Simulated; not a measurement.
# As2H3 (doublet): B3LYP, wB97M-V over a scan of the distance As1–As2, cc-pVDZ, part 2 of 3

Gaussian basis; cc-pVDZ, all electrons in the functionals.

## 13. wB97M-V, 1.913 Å

The input, in.yaml:

```yaml
crystal:
  periodic: [false, false, false]
  atoms:
    - {symbol: As, position_ang: [0.038104, 0.021288, 0.947857]}
    - {symbol: As, position_ang: [-0.013654, -0.032889, -0.963675]}
    - {symbol: H, position_ang: [-1.302369, 0.728981, 1.101462]}
    - {symbol: H, position_ang: [-0.585780, -1.358509, 1.100889]}
    - {symbol: H, position_ang: [0.070807, 1.491864, -1.026578]}
basis:
  gaussian: {orbitals: cc-pVDZ}
magnetization: {spin_polarized: true, initial_magnetization: 1}
hamiltonian: {xc: {name: wB97M-V}}
output: {forces: true, orbitals: {seedname: orbitals}}
```

Run with:

```console
$ dft run in.yaml --threads 1 --pin off --events-out ev --progress --plain --max-ram 2393MiB
```

The log of the run:

```text
Functional definition: wB97M-V
  name "wB97M-V"
  cite "Mardirossian & Head-Gordon, J. Chem. Phys. 144, 214110 (2016) doi:10.1063/1.4952647"
  cite "Becke, J. Chem. Phys. 107, 8554 (1997) doi:10.1063/1.475007"
  cite "Vydrov & Van Voorhis, J. Chem. Phys. 133, 244103 (2010) doi:10.1063/1.3521275"
  # Of w^i u^j: cxij and so on, Table III.
  parameter omega = 0.3/bohr
  parameter cx = 0.15
  parameter cx01 = 1.007
  parameter cx10 = 0.259
  parameter css00 = 0.443
  parameter css04 = -1.437
  parameter css10 = -4.535
  parameter css20 = -3.390
  parameter css43 = 4.278
  parameter cos00 = 1.000
  parameter cos10 = 1.358
  parameter cos20 = 2.924
  parameter cos21 = -8.812
  parameter cos60 = -1.390
  parameter cos61 = 9.142
  parameter b = 6.0
  parameter c = 0.01
  gx(w, u) = 1 - cx + cx01*u + cx10*w
  gss(w, u) = css00 + css04*u^4 + css10*w + css20*w^2 + css43*w^4*u^3
  gos(w, u) = cos00 + cos10*w + (cos20 + cos21*u)*w^2 + (cos60 + cos61*u)*w^6
  exchange = spin_sum(e_x_unif_sr(omega)*gx(b97_w, b97_u_x)) + cx*exact_x_sr(omega) + exact_x_lr(omega)
  correlation = spin_sum(e_c_pw_mod_same_spin*gss(b97_w, b97_u_same))
      + integral(e_c_pw_mod_opposite_spin*gos(b97_w_opposite, b97_u_opposite)) + vv10(b, c)
787 factors; integrals over basis functions are off by at most 1.1e-3 eV
210 factors; integrals over basis functions are off by at most 4.3e-6 eV
mean field evaluation 1: about -121719.0585 eV, gradient 5.1e0 eV
mean field evaluation 2: about -121719.3164 eV, gradient 2.4e0 eV
mean field evaluation 4: about -121719.3727 eV, gradient 3.0e-1 eV
mean field evaluation 8: about -121719.3952 eV, gradient 5.7e-2 eV
mean field evaluation 16: about -121719.3954 eV, gradient 1.7e-4 eV
mean field -121719.39540658 eV, -4473.1052768225 hartree, gradient 7.0e-5 eV, S^2 0.754176; 0 other end points of the search recorded, 0 dependent functions left out
the calculation of the forces begins
reference -121719.39543798 eV, -4473.1052779764 hartree; 35, 34 occupied and 34, 35 virtual orbitals, 787 factors
Total energy: -121719.39543798 eV, -4473.1052779764 hartree
Atom 0 at     0.038104     0.021288     0.947857 Å, force    -0.184458     0.002825    14.531814 eV/Å
Atom 1 at    -0.013654    -0.032889    -0.963675 Å, force     0.095283    -0.097231   -15.240367 eV/Å
Atom 2 at    -1.302369     0.728981     1.101462 Å, force    -0.096770     0.181885     0.589141 eV/Å
Atom 3 at    -0.585780    -1.358509     1.100889 Å, force     0.131047    -0.103434     0.439154 eV/Å
Atom 4 at     0.070807     1.491864    -1.026578 Å, force     0.054899     0.015955    -0.319742 eV/Å
Dipole moment:    -0.097378     0.045872     0.139369 e Å
```

It took 24 s on 1 thread of Arm Neoverse V1, shared host.

From the report: ⟨S²⟩ of the determinant 0.754 (pure doublet: 0.75).

## 14. wB97M-V, 2.191 Å

The input, in.yaml:

```yaml
crystal:
  periodic: [false, false, false]
  atoms:
    - {symbol: As, position_ang: [0.041840, 0.025199, 1.085835]}
    - {symbol: As, position_ang: [-0.017440, -0.036852, -1.103484]}
    - {symbol: H, position_ang: [-1.298633, 0.732892, 1.239440]}
    - {symbol: H, position_ang: [-0.582044, -1.354598, 1.238867]}
    - {symbol: H, position_ang: [0.067021, 1.487901, -1.166387]}
basis:
  gaussian: {orbitals: cc-pVDZ}
magnetization: {spin_polarized: true, initial_magnetization: 1}
hamiltonian: {xc: {name: wB97M-V}}
output: {forces: true, orbitals: {seedname: orbitals}}
```

Launched as before.

The log of the run:

```text
Functional definition: wB97M-V
  name "wB97M-V"
  cite "Mardirossian & Head-Gordon, J. Chem. Phys. 144, 214110 (2016) doi:10.1063/1.4952647"
  cite "Becke, J. Chem. Phys. 107, 8554 (1997) doi:10.1063/1.475007"
  cite "Vydrov & Van Voorhis, J. Chem. Phys. 133, 244103 (2010) doi:10.1063/1.3521275"
  # Of w^i u^j: cxij and so on, Table III.
  parameter omega = 0.3/bohr
  parameter cx = 0.15
  parameter cx01 = 1.007
  parameter cx10 = 0.259
  parameter css00 = 0.443
  parameter css04 = -1.437
  parameter css10 = -4.535
  parameter css20 = -3.390
  parameter css43 = 4.278
  parameter cos00 = 1.000
  parameter cos10 = 1.358
  parameter cos20 = 2.924
  parameter cos21 = -8.812
  parameter cos60 = -1.390
  parameter cos61 = 9.142
  parameter b = 6.0
  parameter c = 0.01
  gx(w, u) = 1 - cx + cx01*u + cx10*w
  gss(w, u) = css00 + css04*u^4 + css10*w + css20*w^2 + css43*w^4*u^3
  gos(w, u) = cos00 + cos10*w + (cos20 + cos21*u)*w^2 + (cos60 + cos61*u)*w^6
  exchange = spin_sum(e_x_unif_sr(omega)*gx(b97_w, b97_u_x)) + cx*exact_x_sr(omega) + exact_x_lr(omega)
  correlation = spin_sum(e_c_pw_mod_same_spin*gss(b97_w, b97_u_same))
      + integral(e_c_pw_mod_opposite_spin*gos(b97_w_opposite, b97_u_opposite)) + vv10(b, c)
788 factors; integrals over basis functions are off by at most 1.2e-3 eV
212 factors; integrals over basis functions are off by at most 4.4e-6 eV
mean field evaluation 1: about -121721.5015 eV, gradient 4.6e0 eV
mean field evaluation 2: about -121721.7392 eV, gradient 2.0e0 eV
mean field evaluation 4: about -121721.7932 eV, gradient 3.1e-1 eV
mean field evaluation 8: about -121721.8173 eV, gradient 5.8e-2 eV
mean field evaluation 16: about -121721.8175 eV, gradient 2.5e-4 eV
mean field -121721.81754959 eV, -4473.1942889362 hartree, gradient 8.8e-5 eV, S^2 0.753342; 0 other end points of the search recorded, 0 dependent functions left out
the calculation of the forces begins
reference -121721.81758171 eV, -4473.1942901166 hartree; 35, 34 occupied and 34, 35 virtual orbitals, 788 factors
Total energy: -121721.81758171 eV, -4473.1942901166 hartree
Atom 0 at     0.041840     0.025199     1.085835 Å, force    -0.106962    -0.039410     3.517311 eV/Å
Atom 1 at    -0.017440    -0.036852    -1.103484 Å, force     0.033884     0.011471    -3.716591 eV/Å
Atom 2 at    -1.298633     0.732892     1.239440 Å, force     0.005160     0.051039     0.164318 eV/Å
Atom 3 at    -0.582044    -1.354598     1.238867 Å, force     0.056550    -0.015171     0.140647 eV/Å
Atom 4 at     0.067021     1.487901    -1.166387 Å, force     0.011369    -0.007929    -0.105684 eV/Å
Dipole moment:    -0.093061     0.038327     0.076038 e Å
```

Run time: 24 s. Hardware: 1 thread of Arm Neoverse V1, shared host.

From the report: ⟨S²⟩ of the determinant 0.753 (pure doublet: 0.75).

## 15. wB97M-V, 2.421 Å

The input, in.yaml:

```yaml
crystal:
  periodic: [false, false, false]
  atoms:
    - {symbol: As, position_ang: [0.044935, 0.028439, 1.200164]}
    - {symbol: As, position_ang: [-0.020577, -0.040135, -1.219332]}
    - {symbol: H, position_ang: [-1.295538, 0.736132, 1.353769]}
    - {symbol: H, position_ang: [-0.578949, -1.351358, 1.353196]}
    - {symbol: H, position_ang: [0.063884, 1.484618, -1.282235]}
basis:
  gaussian: {orbitals: cc-pVDZ}
magnetization: {spin_polarized: true, initial_magnetization: 1}
hamiltonian: {xc: {name: wB97M-V}}
output: {orbitals: {seedname: orbitals}}
```

Same command.

The log of the run, cut to the lines that bear on the results:

```text
Functional definition: wB97M-V
  name "wB97M-V"
  cite "Mardirossian & Head-Gordon, J. Chem. Phys. 144, 214110 (2016) doi:10.1063/1.4952647"
  cite "Becke, J. Chem. Phys. 107, 8554 (1997) doi:10.1063/1.475007"
  cite "Vydrov & Van Voorhis, J. Chem. Phys. 133, 244103 (2010) doi:10.1063/1.3521275"
  # Of w^i u^j: cxij and so on, Table III.
[...]
  gx(w, u) = 1 - cx + cx01*u + cx10*w
[...]
788 factors; integrals over basis functions are off by at most 1.3e-3 eV
213 factors; integrals over basis functions are off by at most 4.1e-6 eV
[...]
mean field -121722.19756145 eV, -4473.2082541144 hartree, gradient 1.5e-5 eV, S^2 0.753339; 0 other end points of the search recorded, 0 dependent functions left out
reference -121722.19759420 eV, -4473.2082553180 hartree; 35, 34 occupied and 34, 35 virtual orbitals, 788 factors
Total energy: -121722.19759420 eV, -4473.2082553180 hartree
```

It took 22 s on 1 thread of Arm Neoverse V1, shared host.

From the report: ⟨S²⟩ of the determinant 0.753 (pure doublet: 0.75).

## 16. wB97M-V, 2.696 Å

The input, in.yaml:

```yaml
crystal:
  periodic: [false, false, false]
  atoms:
    - {symbol: As, position_ang: [0.048626, 0.032302, 1.336477]}
    - {symbol: As, position_ang: [-0.024317, -0.044050, -1.357454]}
    - {symbol: H, position_ang: [-1.291847, 0.739995, 1.490082]}
    - {symbol: H, position_ang: [-0.575258, -1.347495, 1.489509]}
    - {symbol: H, position_ang: [0.060144, 1.480703, -1.420357]}
basis:
  gaussian: {orbitals: cc-pVDZ}
magnetization: {spin_polarized: true, initial_magnetization: 1}
hamiltonian: {xc: {name: wB97M-V}}
output: {forces: true, orbitals: {seedname: orbitals}}
```

The command is unchanged.

The log of the run:

```text
Functional definition: wB97M-V
  name "wB97M-V"
  cite "Mardirossian & Head-Gordon, J. Chem. Phys. 144, 214110 (2016) doi:10.1063/1.4952647"
  cite "Becke, J. Chem. Phys. 107, 8554 (1997) doi:10.1063/1.475007"
  cite "Vydrov & Van Voorhis, J. Chem. Phys. 133, 244103 (2010) doi:10.1063/1.3521275"
  # Of w^i u^j: cxij and so on, Table III.
  parameter omega = 0.3/bohr
  parameter cx = 0.15
  parameter cx01 = 1.007
  parameter cx10 = 0.259
  parameter css00 = 0.443
  parameter css04 = -1.437
  parameter css10 = -4.535
  parameter css20 = -3.390
  parameter css43 = 4.278
  parameter cos00 = 1.000
  parameter cos10 = 1.358
  parameter cos20 = 2.924
  parameter cos21 = -8.812
  parameter cos60 = -1.390
  parameter cos61 = 9.142
  parameter b = 6.0
  parameter c = 0.01
  gx(w, u) = 1 - cx + cx01*u + cx10*w
  gss(w, u) = css00 + css04*u^4 + css10*w + css20*w^2 + css43*w^4*u^3
  gos(w, u) = cos00 + cos10*w + (cos20 + cos21*u)*w^2 + (cos60 + cos61*u)*w^6
  exchange = spin_sum(e_x_unif_sr(omega)*gx(b97_w, b97_u_x)) + cx*exact_x_sr(omega) + exact_x_lr(omega)
  correlation = spin_sum(e_c_pw_mod_same_spin*gss(b97_w, b97_u_same))
      + integral(e_c_pw_mod_opposite_spin*gos(b97_w_opposite, b97_u_opposite)) + vv10(b, c)
788 factors; integrals over basis functions are off by at most 1.3e-3 eV
216 factors; integrals over basis functions are off by at most 4.8e-6 eV
mean field evaluation 1: about -121721.6670 eV, gradient 4.1e0 eV
mean field evaluation 2: about -121721.8586 eV, gradient 1.3e0 eV
mean field evaluation 4: about -121721.9043 eV, gradient 5.9e-1 eV
mean field evaluation 8: about -121721.9136 eV, gradient 6.7e-2 eV
mean field evaluation 16: about -121721.9140 eV, gradient 1.3e-3 eV
mean field -121721.91402890 eV, -4473.1978344853 hartree, gradient 3.4e-5 eV, S^2 0.756315; 0 other end points of the search recorded, 0 dependent functions left out
the calculation of the forces begins
reference -121721.91406237 eV, -4473.1978357155 hartree; 35, 34 occupied and 34, 35 virtual orbitals, 788 factors
Total energy: -121721.91406237 eV, -4473.1978357155 hartree
Atom 0 at     0.048626     0.032302     1.336477 Å, force     0.127401     0.045587    -1.568737 eV/Å
Atom 1 at    -0.024317    -0.044050    -1.357454 Å, force    -0.035553    -0.022784     1.700763 eV/Å
Atom 2 at    -1.291847     0.739995     1.490082 Å, force    -0.043072    -0.035869    -0.101221 eV/Å
Atom 3 at    -0.575258    -1.347495     1.489509 Å, force    -0.054157    -0.007631    -0.086187 eV/Å
Atom 4 at     0.060144     1.480703    -1.420357 Å, force     0.005381     0.020696     0.055382 eV/Å
Dipole moment:    -0.078443     0.031986     0.001174 e Å
```

Wall time 25 s (1 thread of Arm Neoverse V1, shared host).

From the report: ⟨S²⟩ of the determinant 0.756 (pure doublet: 0.75).

From 2.421 Å: +0.284 eV.

## 17. wB97M-V, 2.966 Å

The input, in.yaml:

```yaml
crystal:
  periodic: [false, false, false]
  atoms:
    - {symbol: As, position_ang: [0.052255, 0.036100, 1.470484]}
    - {symbol: As, position_ang: [-0.027993, -0.047898, -1.493240]}
    - {symbol: H, position_ang: [-1.288218, 0.743793, 1.624089]}
    - {symbol: H, position_ang: [-0.571629, -1.343697, 1.623516]}
    - {symbol: H, position_ang: [0.056468, 1.476855, -1.556143]}
basis:
  gaussian: {orbitals: cc-pVDZ}
magnetization: {spin_polarized: true, initial_magnetization: 1}
hamiltonian: {xc: {name: wB97M-V}}
output: {orbitals: {seedname: orbitals}}
```

Same command.

The log of the run, cut to the lines that bear on the results:

```text
Functional definition: wB97M-V
  name "wB97M-V"
  cite "Mardirossian & Head-Gordon, J. Chem. Phys. 144, 214110 (2016) doi:10.1063/1.4952647"
  cite "Becke, J. Chem. Phys. 107, 8554 (1997) doi:10.1063/1.475007"
  cite "Vydrov & Van Voorhis, J. Chem. Phys. 133, 244103 (2010) doi:10.1063/1.3521275"
  # Of w^i u^j: cxij and so on, Table III.
[...]
  gx(w, u) = 1 - cx + cx01*u + cx10*w
[...]
788 factors; integrals over basis functions are off by at most 1.3e-3 eV
217 factors; integrals over basis functions are off by at most 4.9e-6 eV
[...]
mean field -121721.36356898 eV, -4473.1776054566 hartree, gradient 3.0e-5 eV, S^2 0.791703; 2 other end points of the search recorded, 0 dependent functions left out
reference -121721.36360321 eV, -4473.1776067145 hartree; 35, 34 occupied and 34, 35 virtual orbitals, 788 factors
Total energy: -121721.36360321 eV, -4473.1776067145 hartree
```

It took 28 s on 1 thread of Arm Neoverse V1, shared host.

From the report: ⟨S²⟩ of the determinant 0.792 (pure doublet: 0.75).

From 2.421 Å: +0.834 eV.

## 18. wB97M-V, 3.394 Å

The input, in.yaml:

```yaml
crystal:
  periodic: [false, false, false]
  atoms:
    - {symbol: As, position_ang: [0.058006, 0.042121, 1.682910]}
    - {symbol: As, position_ang: [-0.033821, -0.053999, -1.708486]}
    - {symbol: H, position_ang: [-1.282467, 0.749814, 1.836515]}
    - {symbol: H, position_ang: [-0.565878, -1.337676, 1.835942]}
    - {symbol: H, position_ang: [0.050640, 1.470754, -1.771389]}
basis:
  gaussian: {orbitals: cc-pVDZ}
magnetization: {spin_polarized: true, initial_magnetization: 1}
hamiltonian: {xc: {name: wB97M-V}}
output: {forces: true, orbitals: {seedname: orbitals}}
```

Launched as before.

The log of the run:

```text
Functional definition: wB97M-V
  name "wB97M-V"
  cite "Mardirossian & Head-Gordon, J. Chem. Phys. 144, 214110 (2016) doi:10.1063/1.4952647"
  cite "Becke, J. Chem. Phys. 107, 8554 (1997) doi:10.1063/1.475007"
  cite "Vydrov & Van Voorhis, J. Chem. Phys. 133, 244103 (2010) doi:10.1063/1.3521275"
  # Of w^i u^j: cxij and so on, Table III.
  parameter omega = 0.3/bohr
  parameter cx = 0.15
  parameter cx01 = 1.007
  parameter cx10 = 0.259
  parameter css00 = 0.443
  parameter css04 = -1.437
  parameter css10 = -4.535
  parameter css20 = -3.390
  parameter css43 = 4.278
  parameter cos00 = 1.000
  parameter cos10 = 1.358
  parameter cos20 = 2.924
  parameter cos21 = -8.812
  parameter cos60 = -1.390
  parameter cos61 = 9.142
  parameter b = 6.0
  parameter c = 0.01
  gx(w, u) = 1 - cx + cx01*u + cx10*w
  gss(w, u) = css00 + css04*u^4 + css10*w + css20*w^2 + css43*w^4*u^3
  gos(w, u) = cos00 + cos10*w + (cos20 + cos21*u)*w^2 + (cos60 + cos61*u)*w^6
  exchange = spin_sum(e_x_unif_sr(omega)*gx(b97_w, b97_u_x)) + cx*exact_x_sr(omega) + exact_x_lr(omega)
  correlation = spin_sum(e_c_pw_mod_same_spin*gss(b97_w, b97_u_same))
      + integral(e_c_pw_mod_opposite_spin*gos(b97_w_opposite, b97_u_opposite)) + vv10(b, c)
790 factors; integrals over basis functions are off by at most 1.3e-3 eV
218 factors; integrals over basis functions are off by at most 5.1e-6 eV
mean field evaluation 1: about -121720.1303 eV, gradient 4.5e0 eV
mean field evaluation 2: about -121720.3014 eV, gradient 2.8e0 eV
mean field evaluation 4: about -121720.3772 eV, gradient 4.3e-1 eV
mean field evaluation 8: about -121720.4051 eV, gradient 4.2e-1 eV
mean field evaluation 16: about -121712.9142 eV, gradient 1.4e1 eV
mean field evaluation 32: about -121720.6714 eV, gradient 3.9e-4 eV
mean field evaluation 64: about -121720.4166 eV, gradient 1.2e-4 eV
mean field -121720.67141633 eV, -4473.1521693159 hartree, gradient 3.9e-5 eV, S^2 1.340905; 2 other end points of the search recorded, 0 dependent functions left out
the calculation of the forces begins
reference -121720.67145164 eV, -4473.1521706134 hartree; 35, 34 occupied and 34, 35 virtual orbitals, 790 factors
Total energy: -121720.67145164 eV, -4473.1521706134 hartree
Atom 0 at     0.058006     0.042121     1.682910 Å, force     0.229148     0.102392    -0.854143 eV/Å
Atom 1 at    -0.033821    -0.053999    -1.708486 Å, force    -0.031553    -0.073950     0.933777 eV/Å
Atom 2 at    -1.282467     0.749814     1.836515 Å, force    -0.092095    -0.062121    -0.069433 eV/Å
Atom 3 at    -0.565878    -1.337676     1.835942 Å, force    -0.112899    -0.023340    -0.069144 eV/Å
Atom 4 at     0.050640     1.470754    -1.771389 Å, force     0.007398     0.057019     0.058943 eV/Å
Dipole moment:    -0.071164     0.031148    -0.002548 e Å
```

Wall time 58 s (1 thread of Arm Neoverse V1, shared host); peak memory 0.36 GiB.

From the report: ⟨S²⟩ of the determinant 1.341 (pure doublet: 0.75). The determinant is far from a pure spin state, so its energy mixes those of several spin states (harmless only where they are near-degenerate, as at dissociation).

From 2.421 Å: +1.526 eV.

## 19. wB97M-V, 3.956 Å

The input, in.yaml:

```yaml
crystal:
  periodic: [false, false, false]
  atoms:
    - {symbol: As, position_ang: [0.065559, 0.050027, 1.961843]}
    - {symbol: As, position_ang: [-0.041474, -0.062009, -1.991121]}
    - {symbol: H, position_ang: [-1.274914, 0.757720, 2.115448]}
    - {symbol: H, position_ang: [-0.558325, -1.329770, 2.114875]}
    - {symbol: H, position_ang: [0.042987, 1.462744, -2.054024]}
basis:
  gaussian: {orbitals: cc-pVDZ}
magnetization: {spin_polarized: true, initial_magnetization: 1}
hamiltonian: {xc: {name: wB97M-V}}
output: {orbitals: {seedname: orbitals}}
```

The command is unchanged.

The log of the run, cut to the lines that bear on the results:

```text
Functional definition: wB97M-V
  name "wB97M-V"
  cite "Mardirossian & Head-Gordon, J. Chem. Phys. 144, 214110 (2016) doi:10.1063/1.4952647"
  cite "Becke, J. Chem. Phys. 107, 8554 (1997) doi:10.1063/1.475007"
  cite "Vydrov & Van Voorhis, J. Chem. Phys. 133, 244103 (2010) doi:10.1063/1.3521275"
  # Of w^i u^j: cxij and so on, Table III.
[...]
  gx(w, u) = 1 - cx + cx01*u + cx10*w
[...]
791 factors; integrals over basis functions are off by at most 1.3e-3 eV
218 factors; integrals over basis functions are off by at most 5.4e-6 eV
[...]
mean field -121720.34238774 eV, -4473.1400777380 hartree, gradient 2.3e-5 eV, S^2 1.651149; 4 other end points of the search recorded, 0 dependent functions left out
reference -121720.34242469 eV, -4473.1400790962 hartree; 35, 34 occupied and 34, 35 virtual orbitals, 791 factors
Total energy: -121720.34242469 eV, -4473.1400790962 hartree
```

Wall time 65 s (1 thread of Arm Neoverse V1, shared host); peak memory 0.39 GiB.

From the report: ⟨S²⟩ of the determinant 1.651 (pure doublet: 0.75). The determinant is far from a pure spin state, so its energy mixes those of several spin states (harmless only where they are near-degenerate, as at dissociation).

From 2.421 Å: +1.855 eV.

[end of part 2 of 3]
